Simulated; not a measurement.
# Y2C: response to strain

Aim: deform Y2C (equal xy, yz and zx engineering shear strains of +1 %) and compute stress, forces and field gradients with LAPW, PAW and all-electron datasets made for the crystal.

Program: an electronic-structure code. Level of theory: DFT PBEsol, scalar-relativistic. These are calculated values, not measurements.

### Step 1. The system as given

It takes space group R-3m (No. 166, trigonal). Conventional cell: a = 3.625 Å, b = 3.625 Å, c = 17.964 Å, α = 90.00°, β = 90.00°, γ = 120.00°. Y (site symmetry 3m) is surrounded by 3 C at 2.49 Å. Around C (site symmetry -3m) lie 6 Y at 2.49 Å.

As a file:

```cif
data_structure
_symmetry_space_group_name_H-M 'R-3m:H'
_symmetry_Int_Tables_number 166
_cell_length_a 3.6248
_cell_length_b 3.6248
_cell_length_c 17.9640
_cell_angle_alpha 90.000
_cell_angle_beta 90.000
_cell_angle_gamma 120.000
_cell_volume 204.41
loop_
_atom_site_label
_atom_site_type_symbol
_atom_site_symmetry_multiplicity
_atom_site_Wyckoff_symbol
_atom_site_fract_x
_atom_site_fract_y
_atom_site_fract_z
_atom_site_occupancy
Y1 Y 6 c 0.00000 0.00000 0.25793 1
C1 C 3 a 0.00000 0.00000 0.00000 1
```

The file gives the conventional cell by its symmetry; the runs use the cell typed in the input.

Atoms are numbered in the order of the input: Y1, Y2, C3.

### Step 2. After the deformation

Space group R-3m before, P-1 after.

### Step 3. LAPW, all electrons

Contents of input.yaml:

```yaml
crystal:
  lattice:
    - [1.8475912406, 1.0854028305, 6.0022940999]
    - [-1.7772472332, 1.0672786381, 5.9841699075]
    - [0.0194759927, -2.0628614686, 5.9775359927]
  atoms:
    - { symbol: "Y", position: [0.25793, 0.25793, 0.25793] }
    - { symbol: "Y", position: [0.74207, 0.74207, 0.74207] }
    - { symbol: C, position: [0.0, 0.0, 0.0] }
kpoints:
  mp_grid: { grid: [11, 11, 11] }
  band_path:
    path:
      - [0.0, 0.0, 0.0]
      - [-0.5, -0.5, -0.5]
      - [0.5, 0.0, 0.0]
      - [0.0, 0.0, 0.0]
      - [0.0, 0.0, 0.5]
      - [0.0, -0.5, 0.0]
      - [0.0, 0.0, 0.0]
      - [0.5, 0.0, 0.5]
      - [-0.5, -0.5, 0.0]
    npoints: 5
scf:
  occupations: { method: fermi_dirac, width: 0.05 }
hamiltonian:
  xc: pbesol
  pseudopotentials: { kind: all_electron, lapw: { basis_error: 0.001 } }
output:
  forces: true
  stress: true
  eigenvalues: true
```

On the command line:

```console
$ dft run input.yaml --threads 1 --pin off --max-ram 4096MiB --backend cpu --events-out ev --progress --plain --runs-dir out
```

The log of the run:

```text
LAPW: plane waves up to 7.679 Å⁻¹, error target 1.0e-3 eV per atom; small_component_spin mean_spin; C in spheres of 1.120 Å, 6 of its electrons in bands, Dirac shells []; Y in spheres of 1.361 Å, 29 of its electrons in bands, Dirac shells []
Engine: dft
Pseudopotentials: kind: all_electron
Pseudopotential: Y, LAPW, valence charge 29, Koelling and Harmon's equation, gaussian nucleus
Pseudopotential: C, LAPW, valence charge 6, Koelling and Harmon's equation, gaussian nucleus
Functional definition: PBEsol
  exchange = pbesol_x
  correlation = pbesol_c
Crystal: 3 atoms, lattice volume = 68.133 Å³
Basis set: ecut = 224.63552275597243 eV, 531 PW (Γ), FFT grids on a1−a2, a2−a3, a3, exchange–correlation at level 2
Bands: 39, of which v1, the nominal top of the filled ones, is band 32 counted from 1 (31 counted from 0)
Symmetry: 2 space group operations
Space group: P-1 (ITA 2), of the structure as read, at distance tolerance 4.1e-5 Å
k-points: 666 of 1331
Non-local potential: Y, projectors of the file, none
Non-local potential: C, projectors of the file, none
Initial density: superposition of atomic densities (chi_scale 0.1, normalization cell, long waves kept (reshape's long-wave potential 0.11 eV rms))
Initial wavefunctions: plane waves of lowest kinetic energy (no species holds an atomic orbital)
Functional: x = pbesol(κ = 0.804, μ = 0.12345679012345678), c = pbesol(β = 0.046)
iter 1 solved again at ethr=2.45e-2 eV; its pass at ethr=1.00e-1 eV (dr2=1.57e1 eV) is discarded
SCF iter   1: F=—  HF=-185169.137571 eV  |F-HF|=—  |Δ(HF+E_count)|=         —  Δρ=8.38e-2  dr2=1.57e1  ethr=2.45e-2  ⟨swp⟩=2.0  Hψ=146560  notcnv=0
preconditioner: auto → Kerker (q_TF=auto, 2.700 Å⁻¹)  [metal: Δε(μ)=0.001 eV  Ē_g=8.119 eV  σ=0.050 eV  W_gap=0.00  n_scr=28 (ndim 8)  ℏωp=14.2 eV  f_vac=0.000  D(μ)=2.43/eV (n_scr^D=22)]
SCF iter   2: F=—  HF=-185165.656820 eV  |F-HF|=—  |Δ(HF+E_count)|=    3.48e0  Δρ=2.58e-2  dr2=2.63e0  ethr=2.45e-2  ⟨swp⟩=2.2  Hψ=72043  notcnv=0
SCF iter   3: F=—  HF=-185165.487233 eV  |F-HF|=—  |Δ(HF+E_count)|=   1.70e-1  Δρ=2.55e-2  dr2=2.35e0  ethr=4.10e-3  ⟨swp⟩=2.0  Hψ=81848  notcnv=0
iter 4 solved again at ethr=2.40e-4 eV; its pass at ethr=3.67e-3 eV (dr2=1.53e-1 eV) is discarded
SCF iter   4: F=—  HF=-185165.079133 eV  |F-HF|=—  |Δ(HF+E_count)|=   4.08e-1  Δρ=1.08e-2  dr2=1.54e-1  ethr=2.40e-4  ⟨swp⟩=2.0  Hψ=129934  notcnv=0
SCF iter   5: F=—  HF=-185165.048253 eV  |F-HF|=—  |Δ(HF+E_count)|=         —  Δρ=2.11e-3  dr2=6.68e-3  ethr=2.40e-4  ⟨swp⟩=2.0  Hψ=83935  notcnv=0
the basis was enlarged: its passes take 658.5 KiB over the memory plan, 1 of 1 planned eigensolver slots
SCF iter   6: F=—  HF=-185165.045686 eV  |F-HF|=—  |Δ(HF+E_count)|=   2.57e-3  Δρ=1.22e-3  dr2=4.36e-3  ethr=1.04e-5  ⟨swp⟩=2.8  Hψ=81002  notcnv=0
SCF iter   7: F=—  HF=-185165.044941 eV  |F-HF|=—  |Δ(HF+E_count)|=   7.46e-4  Δρ=4.18e-4  dr2=2.48e-4  ethr=6.81e-6  ⟨swp⟩=2.6  Hψ=80940  notcnv=0
SCF iter   8: F=—  HF=-185165.044895 eV  |F-HF|=—  |Δ(HF+E_count)|=   4.59e-5  Δρ=1.59e-4  dr2=4.16e-5  ethr=3.87e-7  ⟨swp⟩=2.0  Hψ=80271  notcnv=0
SCF iter   9: F=—  HF=-185165.044885 eV  |F-HF|=—  |Δ(HF+E_count)|=   1.02e-5  Δρ=4.39e-5  dr2=3.30e-6  ethr=6.50e-8  ⟨swp⟩=2.0  Hψ=80272  notcnv=0
SCF iter  10: F=—  HF=-185165.044884 eV  |F-HF|=—  |Δ(HF+E_count)|=   7.56e-7  Δρ=1.55e-5  dr2=2.33e-7  ethr=5.15e-9  ⟨swp⟩=2.0  Hψ=80278  notcnv=0
SCF iter  11: F=-185165.044884 eV  HF=-185165.044884 eV  |F-HF|=1.01e-8  |Δ(HF+E_count)|=   7.77e-9  Δρ=3.45e-6  dr2=1.41e-8  ethr=3.65e-10  ⟨swp⟩=2.1  Hψ=80313  notcnv=0
SCF 1 converged in 11 iterations: F = -185165.044884 eV  dr2 = 1.41e-8
NSCF: frozen V_eff on 41 k-points
SCF converged after 11 iterations
Free energy (F): -185165.044884 eV
Harris-Foulkes:  -185165.044884 eV  (|F-HF|=1.01e-8)
Internal energy: -185165.019332 eV  (E = F + TS)
E sigma→0 (E₀):  -185165.032108 eV
Entropy (-TS):   -0.025552 eV (-8.517 meV/atom)
Fermi energy:    10.992416 eV
--- Per-component energies (eV) ---
  E_band       = -7986.523784
  E_kinetic    = 190898.610929
  E_xc         = -6003.423038
  E_electrostatic = -370060.207223  (all electrons and nuclei)
  E_smearing   = -0.025552  (= −TS)
  E_closure    = 0.000000  (closes the sum)
  E_atoms      = -185144.528308  (free atoms, spherical and without spin; not in F)
  Σ components = -185165.044884   (vs F -185165.044884, Δ=0.00e0)
  Basis errors (estimates in eV, not in F): energy 4.0e-4 per atom: plane waves 3.6e-4 (2.1e-4 summed), levels above the bands 1.0e-38, relativity 1.3e-8, radial functions 3.6e-5, core shells 9.5e-11; eigenvalues (radial functions only) 6.2e-6; not estimated: angular momenta, meshes, grids; target (lapw.basis_error) 1.0e-3; muffin-tin radii C 1.120 Å, Y 1.361 Å
--- Forces (eV/Å), atoms counted from 1 ---
  atom   1  Y      0.05977636     0.05218033     0.53963193
  atom   2  Y     -0.05977636    -0.05218033    -0.53963193
  atom   3  C      0.00000000     0.00000000     0.00000000
  max |Σ_I F_I| component: 0.00e0 eV/Å
--- Stress (GPa, compression-positive) ---
       -3.543493      -0.492797      -0.481985
       -0.492797      -3.502536      -0.461176
       -0.481985      -0.461176      -1.426655
  P = ⅓ Tr σ = -2.8242 GPa (-28.242 kbar)
--- Band table (eV; the first three rows and the last of 666) ---
  k-point 0: bands = ["-351.0245", "-351.0245", "-268.9737", "-268.9737", "-268.9720", "-268.9720", "-268.9698", "-268.9698", "-252.0893", "-133.8478", "-133.8478", "-133.8475", "-133.8475", "-133.8458", "-133.8458", "-133.8408", "-133.8408", "-133.8390", "-133.8390", "-30.8768", "-30.8029", "-11.2694", "-10.7467", "-10.7291", "-10.6662", "-10.6617", "-10.6406", "1.9051", "7.6989", "9.1225", "9.7319", "9.7844", "13.0624", "13.1614", "13.2872", "14.8770", "15.0358", "15.1747", "15.8406"]
  k-point 1: bands = ["-351.0245", "-351.0245", "-268.9737", "-268.9737", "-268.9720", "-268.9720", "-268.9698", "-268.9698", "-252.0893", "-133.8478", "-133.8478", "-133.8475", "-133.8475", "-133.8458", "-133.8458", "-133.8408", "-133.8408", "-133.8390", "-133.8390", "-30.8722", "-30.8010", "-11.2541", "-10.7751", "-10.7515", "-10.6997", "-10.6703", "-10.6435", "1.9770", "7.8466", "8.8187", "9.8021", "10.0316", "12.8322", "13.2198", "13.3532", "14.1564", "14.8827", "15.4043", "16.0122"]
  k-point 2: bands = ["-351.0245", "-351.0245", "-268.9737", "-268.9737", "-268.9720", "-268.9720", "-268.9698", "-268.9698", "-252.0893", "-133.8478", "-133.8478", "-133.8475", "-133.8475", "-133.8458", "-133.8458", "-133.8408", "-133.8408", "-133.8390", "-133.8390", "-30.8592", "-30.7962", "-11.2136", "-10.8769", "-10.7908", "-10.7788", "-10.6884", "-10.6579", "2.1558", "8.2505", "8.4676", "9.8810", "10.2868", "12.2414", "13.2868", "13.5076", "13.5814", "14.9973", "15.2020", "16.1130"]
  k-point 665: bands = ["-351.0245", "-351.0245", "-268.9737", "-268.9737", "-268.9720", "-268.9720", "-268.9698", "-268.9698", "-252.0893", "-133.8478", "-133.8478", "-133.8475", "-133.8475", "-133.8458", "-133.8458", "-133.8408", "-133.8408", "-133.8390", "-133.8390", "-30.8083", "-30.7921", "-11.2401", "-11.1448", "-10.8771", "-10.8488", "-10.7919", "-10.7363", "2.5723", "8.1961", "9.4851", "9.9474", "10.6068", "10.9701", "11.8742", "14.5092", "14.7907", "15.4951", "16.0201", "16.3609"]
```

Wall time 2.5 min (1 thread of Intel Xeon 6975P-C (Granite Rapids), shared host); peak memory 2.3 GiB.

Read from it: pressure -2.82 GPa; no gap; largest force 0.545 eV/Å.

### Step 4. Frozen-core PAW

Contents of input.yaml:

```yaml
crystal:
  lattice:
    - [1.8475912406, 1.0854028305, 6.0022940999]
    - [-1.7772472332, 1.0672786381, 5.9841699075]
    - [0.0194759927, -2.0628614686, 5.9775359927]
  atoms:
    - { symbol: "Y", position: [0.25793, 0.25793, 0.25793] }
    - { symbol: "Y", position: [0.74207, 0.74207, 0.74207] }
    - { symbol: C, position: [0.0, 0.0, 0.0] }
kpoints:
  mp_grid: { grid: [11, 11, 11] }
scf:
  occupations: { method: fermi_dirac, width: 0.05 }
hamiltonian:
  xc: pbesol
  pseudopotentials: { kind: paw }
output:
  forces: true
  stress: true
  eigenvalues: true
  efg: { contact_densities: true }
  write_density: true
  write_potential: true
  elf: true
  volumetric_format: npy
```

On the command line:

```console
$ dft run input.yaml --threads 1 --pin off --max-ram 4096MiB --backend cpu --events-out ev --progress --plain --runs-dir out
```

The log of the run:

```text
basis.fft_grid_basis auto: the FFT boxes are laid along the combinations [[1, -1, 0], [0, 1, 0], [0, -1, 1]] of the cell's own vectors, 3.625, 6.333 and 3.609 Å long. The dense box has 25×45×25 points. Along the cell's own vectors, as sized, it would have 45×45×45, 3.24 times as many. basis.fft_grid_basis: typed keeps the cell's own vectors: state it where this run's energies or levels are differenced outside the engine with another run's, or held beside a run that keeps those vectors. Those combinations have planes normal to reciprocal vector 3, as the cell's own vectors have. Each planar average written beside output.write_density, output.write_potential has a row for each plane of the box: 25. The volumetric files lie along those combinations, not along the cell's own vectors: a cube or XSF file states them, and fields.json those of NumPy files.
Y: output.efg is read without spin–orbit coupling, which moves field gradients at and beside such atoms by some per cent and up to a factor of two; PAW files take it under magnetization.noncollinear and magnetization.spin_orbit
[... 1 set-up line as earlier in the session ...]
Pseudopotentials: kind: paw
Pseudopotential: Y, paw, valence charge 11, recommended cutoff 420 eV (normal)
Pseudopotential: C, paw, valence charge 4, recommended cutoff 420 eV (normal)
[... 3 set-up lines as earlier in the session ...]
Crystal: 3 atoms, lattice volume = 68.133 Å³
Basis set: ecut = 420 eV, 1309 PW (Γ), FFT grids on a1−a2, a2, −a2+a3, exchange–correlation on 50×90×50 points (8 copies of the dense FFT grid, shifted against one another)
Bands: 17, of which v1, the nominal top of the filled ones, is band 13 counted from 1 (12 counted from 0)
[... 2 set-up lines as earlier in the session ...]
k-points: 666 of 1331
Non-local potential: Y, projectors of the file, l = 0: 3, l = 1: 2, l = 2: 2, l = 3: 1
Non-local potential: C, projectors of the file, l = 0: 2, l = 1: 2, l = 2: 1
PAW form: soft (Blöchl's): semilocal exchange-correlation on the pseudo side does not see the compensation charge
PAW frozen core: Y, regenerated for the run's functional, and the local potential with it (the file was generated under x = pbe(κ = 0.804, μ = 0.2195149727645171), c = pbe(β = 0.06672455060314922))
PAW frozen core: C, regenerated for the run's functional, and the local potential with it (the file was generated under x = pbe(κ = 0.804, μ = 0.2195149727645171), c = pbe(β = 0.06672455060314922))
PAW one-centre angular grid: Y, 590 points (default); XC on 64 Gauss nodes
PAW one-centre angular grid: C, 110 points (default); XC on 64 Gauss nodes
Initial density: superposition of atomic densities (neutral atoms: chi_scale 0, normalization atom), corrected by the library's trained network
Initial wavefunctions: pseudopotential atomic-orbital guess
[... 1 set-up line as earlier in the session ...]
SCF iter   1: F=—  HF=-7837.795030 eV  |F-HF|=—  |Δ(HF+E_count)|=         —  Δρ=6.73e-3  dr2=4.57e-2  ethr=1.77e-3  ⟨swp⟩=4.7  Hψ=50991  notcnv=0
preconditioner: auto → Kerker (q_TF=auto, 2.324 Å⁻¹)  [metal: Δε(μ)=0.001 eV  Ē_g=4.916 eV  σ=0.050 eV  W_gap=0.01  n_scr=16 (ndim 8)  ℏωp=14.2 eV  f_vac=0.000  D(μ)=3.35/eV (n_scr^D=28)]
SCF iter   2: F=—  HF=-7837.784557 eV  |F-HF|=—  |Δ(HF+E_count)|=   1.05e-2  Δρ=1.40e-3  dr2=1.17e-3  ethr=1.76e-4  ⟨swp⟩=1.9  Hψ=19905  notcnv=0
SCF iter   3: F=—  HF=-7837.784696 eV  |F-HF|=—  |Δ(HF+E_count)|=   1.40e-4  Δρ=7.40e-4  dr2=4.09e-4  ethr=4.49e-6  ⟨swp⟩=2.0  Hψ=13086  notcnv=0
SCF iter   4: F=—  HF=-7837.784726 eV  |F-HF|=—  |Δ(HF+E_count)|=   2.93e-5  Δρ=1.13e-4  dr2=1.56e-5  ethr=1.57e-6  ⟨swp⟩=2.7  Hψ=17697  notcnv=0
SCF iter   5: F=—  HF=-7837.784724 eV  |F-HF|=—  |Δ(HF+E_count)|=   1.32e-6  Δρ=2.66e-5  dr2=1.18e-6  ethr=6.00e-8  ⟨swp⟩=2.1  Hψ=15122  notcnv=0
SCF iter   6: F=-7837.784724 eV  HF=-7837.784724 eV  |F-HF|=2.05e-8  |Δ(HF+E_count)|=   1.64e-7  Δρ=8.24e-6  dr2=5.33e-8  ethr=3.85e-10  ⟨swp⟩=9.1  Hψ=76880  notcnv=0
SCF 1 converged in 6 iterations: F = -7837.784724 eV  dr2 = 5.33e-8
SCF converged after 6 iterations
Free energy (F): -7837.784724 eV
Harris-Foulkes:  -7837.784724 eV  (|F-HF|=2.05e-8)
Internal energy: -7837.759168 eV  (E = F + TS)
E sigma→0 (E₀):  -7837.771946 eV
Entropy (-TS):   -0.025556 eV (-8.519 meV/atom)
Fermi energy:    9.557749 eV
--- Per-component energies (eV) ---
  E_band       = -211.008316
  E_kinetic    = 696.287234
  E_local      = -1381.958022  (includes V_loc(G=0)·N_el)
  E_nonlocal   = 129.232273
  E_hartree    = 458.177058
  E_xc         = -391.342538
  E_vxc        = -455.947731  (∫ρ·V_xc dr)
  E_paw        = -5641.388905  (= ΣΔE_a)
  E_vpaw       = -114.975034  (= ΣTr[D̂ρ^β])
  E_aug_tail   = 0.000011  (compensation charges beyond the density's cutoff)
  E_ewald      = -1707.084925
  E_core_change = 0.318646  (= ΣΔE_core)
  E_smearing   = -0.025556  (= −TS)
  E_closure    = 0.000000  (closes the sum)
  Σ components = -7837.784724   (vs F -7837.784724, Δ=0.00e0)
--- Forces (eV/Å), atoms counted from 1 ---
  atom   1  Y      0.05977676     0.05217985     0.54080449
  atom   2  Y     -0.05977676    -0.05217985    -0.54080449
  atom   3  C      0.00000000     0.00000000     0.00000000
  max |Σ_I F_I| component: 0.00e0 eV/Å
--- Stress (GPa, compression-positive) ---
       -3.551771      -0.492932      -0.482032
       -0.492932      -3.510969      -0.461283
       -0.482032      -0.461283      -1.438458
  P = ⅓ Tr σ = -2.8337 GPa (-28.337 kbar)
--- PAW observables at the nuclei: V_zz in 10²¹ V/m², potentials from the cell's mean, atoms counted from 1 ---
  atom   1  Y  V_zz =    -1.543188   η = 0.6625   by run symmetry: allowed
            electrostatic potential = -5715.538552 V   contact ρ = 443156.360255 e/Å³
  atom   2  Y  V_zz =    -1.543188   η = 0.6625   by run symmetry: allowed
            electrostatic potential = -5715.538552 V   contact ρ = 443156.360255 e/Å³
  atom   3  C  V_zz =    +0.743665   η = 0.2703   by run symmetry: allowed
            electrostatic potential = -417.991246 V   contact ρ = 862.726261 e/Å³
--- Band table (eV; the first three rows and the last of 666) ---
  k-point 0: bands = ["-32.3108", "-32.2368", "-12.7044", "-12.1818", "-12.1641", "-12.1014", "-12.0969", "-12.0758", "0.4698", "6.2640", "7.6880", "8.2970", "8.3495", "11.6281", "11.7271", "11.8529", "13.4429"]
  k-point 1: bands = ["-32.3061", "-32.2350", "-12.6892", "-12.2101", "-12.1866", "-12.1348", "-12.1055", "-12.0786", "0.5417", "6.4117", "7.3841", "8.3671", "8.5967", "11.3979", "11.7854", "11.9188", "12.7220"]
  k-point 2: bands = ["-32.2932", "-32.2302", "-12.6486", "-12.3120", "-12.2259", "-12.2140", "-12.1236", "-12.0930", "0.7206", "6.8156", "7.0329", "8.4459", "8.8519", "10.8070", "11.8521", "12.0730", "12.1470"]
  k-point 665: bands = ["-32.2423", "-32.2260", "-12.6753", "-12.5800", "-12.3122", "-12.2839", "-12.2270", "-12.1713", "1.1375", "6.7608", "8.0500", "8.5124", "9.1723", "9.5357", "10.4394", "13.0742", "13.3560"]
```

Run time: 23 s. Hardware: 1 thread of Intel Xeon 6975P-C (Granite Rapids), shared host; peak memory 0.9 GiB.

Result: pressure -2.83 GPa; no gap; largest force 0.547 eV/Å; Vzz Y1 -1.54 (η = 0.66), C3 0.74 (η = 0.27) (10²¹ V/m²).

Density in a lattice plane of the grid's cell (edges 3.62 and 3.61 Å, at 0.000 of the third edge), which holds C.

Values in e/Å³, 12 rows by 12 columns:
```
1.62 1.62 1.26 0.67 0.33 0.18 0.13 0.13 0.19 0.34 0.69 1.27
1.12 1.28 1.08 0.66 0.36 0.21 0.14 0.13 0.15 0.22 0.38 0.70
0.53 0.68 0.67 0.50 0.32 0.21 0.15 0.13 0.13 0.16 0.22 0.35
0.26 0.34 0.37 0.33 0.25 0.18 0.14 0.13 0.13 0.13 0.15 0.19
0.16 0.19 0.21 0.21 0.18 0.15 0.13 0.13 0.13 0.13 0.13 0.13
0.13 0.14 0.15 0.15 0.15 0.13 0.12 0.13 0.15 0.15 0.15 0.14
0.16 0.13 0.13 0.13 0.13 0.13 0.13 0.15 0.18 0.21 0.21 0.19
0.26 0.19 0.15 0.13 0.13 0.13 0.14 0.18 0.25 0.33 0.37 0.34
0.53 0.35 0.22 0.16 0.13 0.13 0.15 0.21 0.32 0.50 0.67 0.68
1.12 0.70 0.38 0.22 0.15 0.13 0.14 0.21 0.36 0.66 1.08 1.28
1.62 1.27 0.69 0.34 0.19 0.13 0.13 0.18 0.33 0.67 1.26 1.62
1.58 1.61 1.10 0.52 0.26 0.15 0.12 0.15 0.26 0.52 1.10 1.61
```
Columns run along the first of these edges and rows up along the second, over one cell in 12 and 12 even steps from the bottom left corner. Atoms in the plane (fractional): C at (0.00, 0.00).

ELF in the same plane.

Ten even steps from '0' (0.01) to '9' (0.82):
```
113689998632112357999963
545689998642111235799997
888899998742111123579999
999999998743110012357899
999999998642110001134689
899999987642110000112467
677788776542110000011235
345555554432110000001122
222333333221111111111111
111111111111111111111111
211111111111112233333322
322110000001123445555554
653211000001124567788777
876421100001124678999999
998643110001124689999999
999875321001134789999999
899997532111124789999888
579999753211124689998654
136999975321123689998631
004799987531113578999740
```
Columns run along the first of these edges and rows up along the second, over one cell in 24 and 20 even steps from the bottom left corner. Atoms in the plane (fractional): C at (0.00, 0.00).

Both are smooth fields of the valence electrons: close to the nuclei they are not physical.

The highest ELF values outside the cores: 0.88 between the atoms, 2.6 Å from Y; 0.82 in the shell around C, 0.8 Å from C.

(Continued in part 2 of 2.)
